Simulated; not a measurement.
# MgI2 (P-3m1): further runs

The runs below take MgI2 through relaxation of cell and atoms, with BLYP, r2SCAN.

All numbers are computed with an electronic-structure code; they aren't measurements. Logs are shortened: lines on timing, memory, paths and dates and some standing lists are left out, and cuts for length are marked.

## (1) The crystal as given

It takes space group P-3m1 (No. 164, trigonal). The conventional cell has a = 4.140 Å, b = 4.140 Å, c = 6.880 Å, α = 90.00°, β = 90.00°, γ = 120.00°. I (site symmetry 3m) is surrounded by 3 Mg at 2.94 Å. Mg (site symmetry -3m) has 6 I at 2.94 Å as nearest neighbours.

## (2) Relaxation of cell and atoms, BLYP

Input file input.yaml:

```yaml
crystal:
  lattice:
    - [4.14, 0.0, 0.0]
    - [-2.07, 3.5853451717, 0.0]
    - [0.0, 0.0, 6.88]
  atoms:
    - { symbol: I, position: [0.6666666667, 0.3333333333, 0.75] }
    - { symbol: I, position: [0.3333333333, 0.6666666667, 0.25] }
    - { symbol: Mg, position: [0.0, 0.0, 0.0] }
hamiltonian:
  xc: blyp
  pseudopotentials: { kind: paw }
kpoints:
  mp_grid: { grid: [8, 8, 4] }
scf:
  occupations: { method: fermi_dirac, width: 0.05 }
output:
  forces: true
  stress: true
  eigenvalues: true
  write_density: true
  write_potential: true
  elf: true
  volumetric_format: npy
relax:
  f_tol: 0.01
  max_steps: 40
  cell: { stress_tol: 0.05 }
```

Potentials or basis: built-in PAW.

Run with:

```console
> dft run input.yaml --threads 2 --pin off --max-ram 5632MiB --backend cpu --events-out ev --progress --plain --runs-dir out
```

Output:

```text
Warning: RAYON_NUM_THREADS=2 ignored (pool sized by the plan → 2); use --threads N
Engine: dft, aarch64-unknown-linux-gnu
Pseudopotentials: kind: paw
Pseudopotential: I, paw, valence charge 17, recommended cutoff 420 eV (normal), I.paw
Pseudopotential: Mg, paw, valence charge 10, recommended cutoff 420 eV (normal), Mg.paw
Functional definition: BLYP
  parameter beta = 0.0042
  parameter a = 0.04918
  parameter b = 0.132
  parameter c = 0.2533
  parameter d = 0.349
  exchange = b88_x(beta = beta)
  correlation = lyp_c(a = a, b = b, c = c, d = d)
Crystal: 3 atoms, lattice volume = 102.122 Å³
Basis set: ecut = 420 eV, 1979 PW (Γ), exchange–correlation on 60×60×96 points (8 copies of the dense FFT grid, shifted against one another)
Bands: 27, of which v1, the nominal top of the filled ones, is band 22 counted from 1 (21 counted from 0)
Symmetry: 12 space group operations
Space group: P-3m1 (ITA 164), of the structure as read, at distance tolerance 4.7e-5 Å
k-points: 35 of 256
Non-local potential: I, projectors of the file, l = 0: 2, l = 1: 2, l = 2: 2, l = 3: 2
Non-local potential: Mg, projectors of the file, l = 0: 3, l = 1: 2, l = 2: 1
PAW form: soft (Blöchl's): semilocal exchange-correlation on the pseudo side does not see the compensation charge
PAW frozen core: I, regenerated for the run's functional, and the local potential with it (the file was generated under x = pbe(κ = 0.804, μ = 0.2195149727645171), c = pbe(β = 0.06672455060314922))
PAW frozen core: Mg, regenerated for the run's functional, and the local potential with it (the file was generated under x = pbe(κ = 0.804, μ = 0.2195149727645171), c = pbe(β = 0.06672455060314922))
PAW one-centre angular grid: I, 590 points (default); XC on 64 Gauss nodes
PAW one-centre angular grid: Mg, 110 points (default); XC on 64 Gauss nodes
Initial density: superposition of atomic densities (neutral atoms: chi_scale 0, normalization atom), corrected by the library's trained network
Initial wavefunctions: pseudopotential atomic-orbital guess
Functional: x = b88, c = lyp
SCF iter   1: F=—  HF=-16991.459381 eV  |F-HF|=—  |Δ(HF+E_count)|=         —  Δρ=3.71e-3  dr2=2.38e-2  ethr=1.77e-3  ⟨swp⟩=7.8  Hψ=4702  notcnv=0
preconditioner: auto → Resta (q_TF=auto, 2.371 Å⁻¹)  ε∞=3.0  [insulator: Δε(μ)=3.583 eV  Ē_g=10.274 eV  σ=0.050 eV  W_gap=1.00  n_scr=22 (ndim 8)  ℏωp=14.7 eV  f_vac=0.077  D(μ)=0.00/eV (n_scr^D=0)  ε∞_Penn≈3.0]
SCF iter   2: F=—  HF=-16991.453410 eV  |F-HF|=—  |Δ(HF+E_count)|=   5.97e-3  Δρ=1.65e-3  dr2=2.70e-3  ethr=5.40e-5  ⟨swp⟩=2.9  Hψ=1945  notcnv=0  defer=34
SCF iter   3: F=—  HF=-16991.452805 eV  |F-HF|=—  |Δ(HF+E_count)|=   6.05e-4  Δρ=5.02e-4  dr2=4.30e-4  ethr=6.13e-6  ⟨swp⟩=2.1  Hψ=1644  notcnv=0  defer=34
SCF iter   4: F=—  HF=-16991.452784 eV  |F-HF|=—  |Δ(HF+E_count)|=   2.02e-5  Δρ=1.36e-4  dr2=2.80e-5  ethr=9.78e-7  ⟨swp⟩=2.0  Hψ=1151  notcnv=0  defer=34
SCF iter   5: F=—  HF=-16991.452809 eV  |F-HF|=—  |Δ(HF+E_count)|=   2.46e-5  Δρ=3.34e-5  dr2=1.59e-6  ethr=6.36e-8  ⟨swp⟩=2.0  Hψ=1190  notcnv=0  defer=34
SCF iter   6: F=—  HF=-16991.452809 eV  |F-HF|=—  |Δ(HF+E_count)|=   2.96e-7  Δρ=1.11e-5  dr2=2.20e-7  ethr=3.60e-9  ⟨swp⟩=2.0  Hψ=1645  notcnv=0  defer=34
SCF iter   7: F=-16991.452809 eV  HF=-16991.452809 eV  |F-HF|=4.06e-9  |Δ(HF+E_count)|=   4.62e-9  Δρ=2.31e-6  dr2=5.91e-9  ethr=2.27e-10  ⟨swp⟩=14.6  Hψ=7041  notcnv=0
SCF 1 converged in 7 iterations: F = -16991.452809 eV  dr2 = 5.91e-9
relax step   1: F+E_penalty+E_count = -16991.45280937 eV  Δ(F+E_penalty+E_count) = +0.000e0 eV  max|allowed force component| = 1.900e-1 eV/Å  Δτ_max = 0.0000 Å  P = +2.389 GPa  Ω = 102.122 Å³  (7 SCF iters, dr2 threshold 1.00e-7 eV, accepted)
Crystal: 3 atoms, lattice volume = 115.344 Å³
[... 237 lines left out ...]
SCF iter   7: F=—  HF=-16991.643434 eV  |F-HF|=—  |Δ(HF+E_count)|=   2.23e-5  Δρ=2.70e-6  dr2=2.87e-8  ethr=1.83e-9  ⟨swp⟩=2.1  Hψ=1161  notcnv=0  defer=6
SCF iter   8: F=—  HF=-16991.643435 eV  |F-HF|=—  |Δ(HF+E_count)|=   1.47e-6  Δρ=1.15e-6  dr2=1.05e-8  ethr=6.51e-11  ⟨swp⟩=2.5  Hψ=1233  notcnv=0  defer=6
SCF iter   9: F=—  HF=-16991.643436 eV  |F-HF|=—  |Δ(HF+E_count)|=   1.32e-7  Δρ=3.43e-7  dr2=1.56e-9  ethr=2.40e-11  ⟨swp⟩=2.2  Hψ=1213  notcnv=0  defer=6
SCF iter  10: F=—  HF=-16991.643436 eV  |F-HF|=—  |Δ(HF+E_count)|=   3.70e-9  Δρ=1.02e-7  dr2=1.17e-10  ethr=3.54e-12  ⟨swp⟩=2.0  Hψ=1149  notcnv=0  defer=6
SCF iter  11: F=-16991.643436 eV  HF=-16991.643436 eV  |F-HF|=1.82e-11  |Δ(HF+E_count)|=  1.82e-11  Δρ=2.05e-8  dr2=2.86e-12  ethr=1.00e-12  ⟨swp⟩=9.8  Hψ=4983  notcnv=0
SCF 20 converged in 11 iterations: F = -16991.643436 eV  dr2 = 2.86e-12
relax step  20: F+E_penalty+E_count = -16991.64343555 eV  Δ(F+E_penalty+E_count) = -2.061e-3 eV  max|allowed force component| = 1.391e-3 eV/Å  Δτ_max = 0.0000 Å  P = +0.015 GPa  Ω = 157.934 Å³  stress off target by 3.88e-2 GPa  SCF on the basis re-selected at this cell (its energy is not comparable with the rows above)  (11 SCF iters)
basis re-selected at this cell: Δ(F+E_penalty+E_count) = -2.061e-3 eV, ΔP = +0.012 GPa vs the last step (what re-selecting the basis moved, of the pressure what is left beyond the Pulay correction that the steps carried, after the strain that the cell walked since its last selection, with what the two solves' SCF thresholds leave and, on support functions, any second-order correction that the steps lacked; it is no measure of the basis error at this ecutwfc). The dense FFT grid was sized anew with the basis: this SCF ran on 30×30×72 points, the steps before it on 30×30×60, so part of this shift can come from that change (see relax.cell in the input reference). This SCF's stress stands 3.88e-2 GPa from its target on what of the cell is left free (relax.cell.stress_tol is 5.00e-2 GPa) and its largest allowed force component is 1.39e-3 eV/Å (relax.f_tol is 1.00e-2 eV/Å): within both
WARN: The output density's exchange-correlation potential varies sharply where the density is thin. Do not read a vacuum level from v_tot or v_xc, or from such a field of the output density. On a cell that repeats whose density bears no net charge and no dipole along the vacuum's axis use v_es (v_loc + v_h of the components); under efield.dipole_correction with no amplitude use v_es + v_field, which holds any external_charges[].barrier, or the levels of the report's work_function block, which leave it out; under a non-zero efield.amplitude the vacuum is tilted and has no level; on a cell that repeats and bears such a dipole with no correction it is tilted too, and efield.dipole_correction with no amplitude gives each side of its ramp a level where efield: is served; in a cell that repeats whose density bears a net charge (total_charge, or a fill off its count) it is curved and has none; of a slab under crystal.periodic whose density bears no net charge use v_es, which has a level on each side, short of where the two are joined; of another it falls or rises all the way out and has none; of a slab beside external_charges read slab_vacuum_level instead, which it has where they leave it neutral. The grid or the basis barely resolves most such structure, and the values can differ between equally converged runs; as a rule a tighter scf.convergence.dr2_threshold does not remove it. Where the density itself ripples (under the LDA too) a higher basis.ecutwfc lessens it. The files hold the spikes' plane waves up to the density's cutoff. Files: v_tot_of_output_density and the like, and their columns of v_z.tsv (output.write_potential); v_xc_of_output_density and the like, and their columns of v_comp_z.tsv (output.write_potential_components). Measured: with its Gaussian average of σ = 0.25 Å subtracted twice, the exchange-correlation potential is over 0.1 eV at 6674 of the grid points where the equally averaged density (valence and model cores) is under 1e-3 e/Å³, and 8.02 eV at the most among them, at an averaged density of 1.8e-4 e/Å³. The input density's (outcome.potential() and, of a run that writes arrays, v_tot and v_xc) is over 0.1 eV, so measured, at 6674 points of its own thin density, 8.01 eV at the most. See output.write_potential in the manual, Limitations
SCF converged after 11 iterations
Free energy (F): -16991.643436 eV
Harris-Foulkes:  -16991.643436 eV  (|F-HF|=1.82e-11)
Internal energy: -16991.643436 eV  (E = F + TS)
E sigma→0 (E₀):  -16991.643436 eV
Fermi energy:    2.864135 eV
--- Per-component energies (eV) ---
  E_band       = -1283.790627
  E_kinetic    = 453.982398
  E_local      = -9112.071072  (includes V_loc(G=0)·N_el)
  E_nonlocal   = -92.828231
  E_hartree    = 4307.312423
  E_xc         = -280.216823
  E_vxc        = -287.672238  (∫ρ·V_xc dr)
  E_paw        = -9969.958300  (= ΣΔE_a)
  E_vpaw       = -859.826320  (= ΣTr[D̂ρ^β])
  E_aug_tail   = 0.000121  (compensation charges beyond the density's cutoff)
  E_ewald      = -2297.875721
  E_core_change = 0.011770  (= ΣΔE_core)
  E_smearing   = -0.000000  (= −TS)
  E_closure    = -0.000000  (closes the sum)
  Σ components = -16991.643436   (vs F -16991.643436, Δ=0.00e0)
--- Forces (eV/Å), atoms counted from 1 ---
  atom   1  I     -0.00000000     0.00000000    -0.00139132
  atom   2  I      0.00000000     0.00000000     0.00139132
  atom   3  Mg     0.00000000     0.00000000     0.00000000
  max |Σ_I F_I| component: 1.16e-18 eV/Å
--- Stress (GPa, compression-positive) ---
        0.003188       0.000000      -0.000000
        0.000000       0.003188       0.000000
       -0.000000       0.000000       0.038751
  P = ⅓ Tr σ = 0.0150 GPa (0.150 kbar)
--- Band table (eV; the first three rows and the last of 35) ---
  k-point 0: bands = ["-74.4794", "-42.2073", "-42.2073", "-42.2070", "-42.2070", "-42.1891", "-42.1891", "-42.1890", "-42.1890", "-42.1817", "-42.1816", "-41.4246", "-41.4226", "-41.4226", "-10.4825", "-10.0304", "-1.5072", "0.6634", "0.7732", "0.7732", "1.0213", "1.0213", "4.7498", "6.0474", "7.3227", "7.7171", "7.7171"]
  k-point 1: bands = ["-74.4794", "-42.2073", "-42.2073", "-42.2070", "-42.2070", "-42.1891", "-42.1891", "-42.1890", "-42.1890", "-42.1817", "-42.1816", "-41.4246", "-41.4226", "-41.4226", "-10.4823", "-10.0307", "-1.4985", "0.6357", "0.7733", "0.7733", "1.0211", "1.0211", "4.8379", "6.0340", "7.2799", "7.7159", "7.7159"]
  k-point 2: bands = ["-74.4794", "-42.2073", "-42.2073", "-42.2070", "-42.2070", "-42.1891", "-42.1891", "-42.1890", "-42.1890", "-42.1817", "-42.1816", "-41.4246", "-41.4226", "-41.4226", "-10.4821", "-10.0310", "-1.4898", "0.6082", "0.7735", "0.7735", "1.0209", "1.0209", "4.9327", "6.0166", "7.2317", "7.7146", "7.7146"]
  k-point 34: bands = ["-74.4794", "-42.2070", "-42.2069", "-42.2067", "-42.2067", "-42.1893", "-42.1892", "-42.1892", "-42.1889", "-42.1814", "-42.1814", "-41.4241", "-41.4233", "-41.4230", "-9.9060", "-9.8500", "-1.7578", "-1.0713", "-0.8440", "-0.3516", "0.4452", "0.5974", "5.3731", "7.5662", "7.6411", "8.4598", "8.7047"]
--- Relaxed structure (17 steps of the walk, 17 accepted, 3 SCFs on fresh bases) ---
  F+E_penalty+E_count = -16991.64343555 eV   max|allowed force component| = 1.391e-3 eV/Å   (the final SCF, on the basis selected at the relaxed cell)
  cell:  # Å, volume = 157.9341 Å³
    - [4.311468417787946, 0.0, -6.254688321131342e-34]
    - [-2.155734208893973, 3.733841177418661, 3.8089803024075164e-33]
    - [-1.0394264649562573e-33, 6.70902536471766e-33, 9.81058280159759]
  atoms:
    - { symbol: I, position: [0.6666666666666667, 0.33333333333333337, 0.829538615123633] }
    - { symbol: I, position: [0.33333333333333337, 0.6666666666666667, 0.17046138487636714] }
    - { symbol: Mg, position: [1.10222157699068e-34, 1.624557846319079e-34, 3.3618672015054403e-19] }
```

Run time: 65 s. Hardware: 2 threads of Arm Neoverse V2, shared host; peak memory 0.48 GiB.

What came out:

```
Free energy                            : -16991.6434 eV
Relaxed volume                         : 52.64 Å³/atom
Relaxed cell                           : a = 4.311 Å, b = 4.311 Å, c = 9.811 Å, α = 90.00°, β = 90.00°, γ = 120.00°
Space group after relaxing (to 0.05 Å) : P-3m1 (No. 164)
Energy gained by relaxing              : 63.5 meV/atom
Ionic steps                            : 20
Pressure after relaxing                : 0.0 GPa
Band gap on the k mesh                 : 3.64 eV, indirect (least direct gap 3.73 eV)
```

The path:
```tsv
step	energy change (eV)	largest force (eV/Å)	volume (Å³)
1	0.0000	0.1900	102.12
2	-0.1044	0.3490	115.34
3	-0.1329	0.1399	121.40
4	-0.1470	0.0356	121.12
5	-0.1591	0.0045	126.10
6	-0.1603	0.0080	127.15
7	-0.1604	0.0002	126.69
8	-0.1685	0.0005	126.69
9	-0.1727	0.0019	129.54
10	-0.1783	0.0133	135.00
11	-0.1814	0.0012	140.28
12	-0.1810	0.0192	144.19
13	-0.1816	0.0001	142.22
14	-0.1816	0.0025	142.56
15	-0.1848	0.0025	142.56
16	-0.1862	0.0006	145.59
17	-0.1880	0.0136	150.94
18	-0.1887	0.0076	156.19
19	-0.1886	0.0015	157.93
20	-0.1906	0.0014	157.93
```

Final structure:
```yaml
crystal:
  lattice:
    - [4.31147, 0.00000, 0.00000]
    - [-2.15573, 3.73384, 0.00000]
    - [0.00000, 0.00000, 9.81058]
  atoms:
    - { symbol: I, position: [0.66667, 0.33333, 0.82954] }
    - { symbol: I, position: [0.33333, 0.66667, 0.17046] }
    - { symbol: Mg, position: [0.00000, 0.00000, 0.00000] }
```

Caveat: the volume moved by over 15 %; the plane-wave basis is chosen anew once the cell has moved, so the energies of steps on either side of that aren't comparable; spin-orbit coupling is left out, which moves the levels of the heavy elements; this functional lacks dispersion, which binds the layers, so the pressure and a relaxed spacing across them are unreliable, and here the layers came unbound; the PAW data sets come from PBE, with cores solved anew for the run's functional, which leaves a small shift of forces and pressure. Zero-point motion and thermal expansion aren't in these numbers.

## (3) Relaxation of cell and atoms, r2SCAN

input.yaml: that of step 2 with these lines changed.

```diff
@@ -10,3 +10,3 @@
 hamiltonian:
-  xc: blyp
+  xc: r2scan
   pseudopotentials: { kind: paw }
@@ -20,6 +20,2 @@
   eigenvalues: true
-  write_density: true
-  write_potential: true
-  elf: true
-  volumetric_format: npy
 relax:
```

Potentials or basis: built-in PAW.

Run with:

```console
> dft run input.yaml --threads 2 --pin off --max-ram 5632MiB --backend cpu --events-out ev --progress --plain --runs-dir out
```

It took 46 s on 2 threads of Arm Neoverse V2, shared host; peak memory 0.66 GiB.

The run converged. Its results:

| Quantity | Value |
| --- | --- |
| Free energy | -16986.1420 eV |
| Relaxed volume | 36.28 Å³/atom |
| Relaxed cell | a = 4.186 Å, b = 4.186 Å, c = 7.171 Å, α = 90.00°, β = 90.00°, γ = 120.00° |
| Space group after relaxing (to 0.05 Å) | P-3m1 (No. 164) |
| Energy gained by relaxing | 10.5 meV/atom |
| Ionic steps | 6 |
| Pressure after relaxing | 0.0 GPa |
| Band gap on the k mesh | 4.24 eV, indirect (least direct gap 4.54 eV) |

The path:
| step | energy change (eV) | largest force (eV/Å) | volume (Å³) |
| --- | --- | --- | --- |
| 1 | 0.0000 | 0.2993 | 102.12 |
| 2 | -0.0285 | 0.0174 | 106.59 |
| 3 | -0.0296 | 0.0207 | 108.42 |
| 4 | -0.0303 | 0.0012 | 108.66 |
| 5 | -0.0303 | 0.0003 | 108.83 |
| 6 | -0.0314 | 0.0003 | 108.83 |

Final structure:
```
I Mg
1.0
     4.18639    0.00000    0.00000
    -2.09319    3.62552    0.00000
     0.00000    0.00000    7.17065
I Mg
2 1
Cartesian
  2.0932 1.2085 5.5049
  0.0000 2.4170 1.6658
  0.0000 0.0000 0.0000
```

Levels at points of the mesh, in eV from the valence-band top:
```tsv
k point	band 18	band 19	band 20	band 21	band 22	band 23	band 24	band 25	band 26	band 27
(0.00, 0.00, 0.00)	-0.35	-0.35	-0.04	0.00	0.00	4.54	5.56	7.38	7.38	8.03
(0.00, 0.00, -0.50)	-1.13	-0.30	-0.30	-0.06	-0.06	5.38	5.62	7.25	7.25	8.61
(0.00, -0.50, 0.00)	-2.73	-1.60	-1.25	-0.73	-0.40	4.31	6.09	6.24	7.78	8.57
(0.00, -0.50, -0.50)	-2.98	-1.15	-1.09	-0.68	-0.54	4.25	5.96	6.35	6.82	8.39
```

Caveat: the plane-wave basis is chosen anew once the cell has moved, so the energies of steps on either side of that aren't comparable; spin-orbit coupling is left out, which moves the levels of the heavy elements; the PAW data sets come from PBE, with cores solved anew for the run's functional, which leaves a small shift of forces and pressure.
